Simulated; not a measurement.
# Cu6Sn5: the cost of one run

Computed with an electronic-structure code (DFT, PBE, plane-wave PAW, default files, scalar-relativistic, as far as a step names no other, unless a step's input says otherwise).

2 further runs of the same task are left out: 1 that didn't finish, 1 set aside as unsound or not needed.

## Step 1: The starting structure

Symmetry: C2/c, No. 15, monoclinic system. The conventional cell has a = 11.036 Å, b = 7.288 Å, c = 9.841 Å, α = 90.00°, β = 98.81°, γ = 90.00°. Cu (site symmetry 1) is surrounded by 3 Cu at 2.55 to 2.60 Å and 6 Sn at 2.68 to 2.84 Å. Cu (site symmetry 1) has 3 Cu at 2.54 to 2.65 Å and 6 Sn at 2.68 to 2.82 Å as nearest neighbours. Cu (site symmetry -1) is surrounded by 4 Cu at 2.54 to 2.72 Å and 6 Sn at 2.77 to 2.86 Å. Around Cu (site symmetry 2) lie 6 Cu at 2.60 to 2.72 Å and 5 Sn at 2.64 to 2.73 Å. Sn (site symmetry 1) is surrounded by 7 Cu at 2.66 to 2.84 Å. Sn (site symmetry 1) has 7 Cu at 2.69 to 2.79 Å as nearest neighbours. Sn (site symmetry 2) has 7 Cu at 2.64 to 2.86 Å as nearest neighbours.

Coordinates:

```cif
data_structure
_symmetry_space_group_name_H-M 'P 1'
_symmetry_Int_Tables_number 1
_cell_length_a 6.6126
_cell_length_b 6.6126
_cell_length_c 9.8410
_cell_angle_alpha 97.343
_cell_angle_beta 97.343
_cell_angle_gamma 66.880
_cell_volume 391.09
loop_
_atom_site_label
_atom_site_type_symbol
_atom_site_fract_x
_atom_site_fract_y
_atom_site_fract_z
_atom_site_occupancy
Cu1 Cu 0.62973 0.57361 0.20372 1
Cu2 Cu 0.42639 0.37027 0.29628 1
Cu3 Cu 0.37027 0.42639 0.79628 1
Cu4 Cu 0.57361 0.62973 0.70372 1
Cu5 Cu 0.80241 0.81091 0.60977 1
Cu6 Cu 0.18909 0.19759 0.89023 1
Cu7 Cu 0.19759 0.18909 0.39023 1
Cu8 Cu 0.81091 0.80241 0.10977 1
Cu9 Cu 0.00000 0.00000 0.00000 1
Cu10 Cu 0.00000 0.00000 0.50000 1
Cu11 Cu 0.83927 0.16073 0.25000 1
Cu12 Cu 0.16073 0.83927 0.75000 1
Sn1 Sn 0.22941 0.55406 0.52824 1
Sn2 Sn 0.44594 0.77059 0.97176 1
Sn3 Sn 0.77059 0.44594 0.47176 1
Sn4 Sn 0.55406 0.22941 0.02824 1
Sn5 Sn 0.63095 0.94083 0.35755 1
Sn6 Sn 0.05917 0.36905 0.14245 1
Sn7 Sn 0.36905 0.05917 0.64245 1
Sn8 Sn 0.94083 0.63095 0.85755 1
Sn9 Sn 0.20109 0.79891 0.25000 1
Sn10 Sn 0.79891 0.20109 0.75000 1
```

The earlier run gave: no gap over 0.1 eV on the mesh, largest force 0.002 eV/Å, pressure 2.9 GPa.

Site by site (atoms counted from 1):

| site | atoms | first shell | V_zz (10²¹ V/m²) | η | C_Q (MHz) |
| --- | --- | --- | --- | --- | --- |
| Cu1 | 1, 2, 3, 4 | 3 Cu at 2.55–2.60 Å, 6 Sn at 2.68–2.84 Å | -2.32 | 0.38 | 12.4 (⁶³Cu) |
| Cu5 | 5, 6, 7, 8 | 3 Cu at 2.54–2.65 Å, 6 Sn at 2.68–2.82 Å | -2.14 | 0.57 | 11.4 (⁶³Cu) |
| Cu9 | 9, 10 | 4 Cu at 2.54–2.72 Å, 6 Sn at 2.77–2.86 Å | -2.69 | 0.70 | 14.3 (⁶³Cu) |
| Cu11 | 11, 12 | 6 Cu at 2.60–2.72 Å, 5 Sn at 2.64–2.73 Å | 0.63 | 0.86 | -3.38 (⁶³Cu) |
| Sn13 | 13, 14, 15, 16 | 7 Cu at 2.66–2.84 Å | -12.16 | 0.25 | – |
| Sn17 | 17, 18, 19, 20 | 7 Cu at 2.69–2.79 Å | 2.76 | 0.79 | – |
| Sn21 | 21, 22 | 7 Cu at 2.64–2.86 Å | -12.22 | 0.37 | – |

V_zz is the principal component of the electric field gradient with the largest magnitude, η = (V_xx − V_yy)/V_zz and C_Q = eQV_zz/h. Q values from Pyykkö, Mol. Phys. 116, 1328 (2018). A dash under C_Q marks elements without a common quadrupolar isotope.

## Step 2: Settings changed: basis.ecutrho_ratio = 9, scf.mixing.algorithm = broyden, scf.mixing.beta = 0.1, scf.mixing.ndim = 8

The input, input.yaml:

```yaml
crystal:
  lattice:
    - [5.518, -3.644, 0.0]
    - [5.518, 3.644, 0.0]
    - [-1.5072309518, 0.0, 9.7248925885]
  atoms:
    - { symbol: Cu, position: [0.6297308695, 0.5736123602, 0.2037215934] }
    - { symbol: Cu, position: [0.4263876398, 0.3702691305, 0.2962784066] }
    - { symbol: Cu, position: [0.3702691305, 0.4263876398, 0.7962784066] }
    - { symbol: Cu, position: [0.5736123602, 0.6297308695, 0.7037215934] }
    - { symbol: Cu, position: [0.8024084025, 0.8109091578, 0.6097650495] }
    - { symbol: Cu, position: [0.1890908422, 0.1975915975, 0.8902349505] }
    - { symbol: Cu, position: [0.1975915975, 0.1890908422, 0.3902349505] }
    - { symbol: Cu, position: [0.8109091578, 0.8024084025, 0.1097650495] }
    - { symbol: Cu, position: [0.0, 0.0, 0.0] }
    - { symbol: Cu, position: [0.0, 0.0, 0.5] }
    - { symbol: Cu, position: [0.8392660429, 0.1607339571, 0.25] }
    - { symbol: Cu, position: [0.1607339571, 0.8392660429, 0.75] }
    - { symbol: Sn, position: [0.2294076758, 0.5540636325, 0.5282419046] }
    - { symbol: Sn, position: [0.4459363675, 0.7705923242, 0.9717580954] }
    - { symbol: Sn, position: [0.7705923242, 0.4459363675, 0.4717580954] }
    - { symbol: Sn, position: [0.5540636325, 0.2294076758, 0.0282419046] }
    - { symbol: Sn, position: [0.6309536186, 0.9408268008, 0.3575479751] }
    - { symbol: Sn, position: [0.0591731992, 0.3690463814, 0.1424520249] }
    - { symbol: Sn, position: [0.3690463814, 0.0591731992, 0.6424520249] }
    - { symbol: Sn, position: [0.9408268008, 0.6309536186, 0.8575479751] }
    - { symbol: Sn, position: [0.2010904115, 0.7989095885, 0.25] }
    - { symbol: Sn, position: [0.7989095885, 0.2010904115, 0.75] }
kpoints:
  mp_grid: { grid: [6, 6, 4] }
scf:
  occupations: { method: fermi_dirac, width: 0.05 }
  mixing: { algorithm: broyden, beta: 0.1, ndim: 8 }
hamiltonian:
  xc: pbe
  pseudopotentials: { kind: paw }
output:
  forces: true
  stress: true
  populations: true
  efg:
    quadrupole_moments_barn: { Cu: -0.22, Sn: -0.132 }
    contact_densities: true
  write_density: true
  write_potential: true
  elf: true
  volumetric_format: npy
basis:
  ecutrho_ratio: 9
```

Started as:

```sh
> dft run input.yaml --threads 4 --pin off --max-ram 8192MiB --backend cpu --events-out ev --progress --plain --runs-dir out
```

Q: Estimate wall time and peak memory on 4 threads of Arm Neoverse V2, shared host.

About 2.4 min, with a peak of 4 GiB.
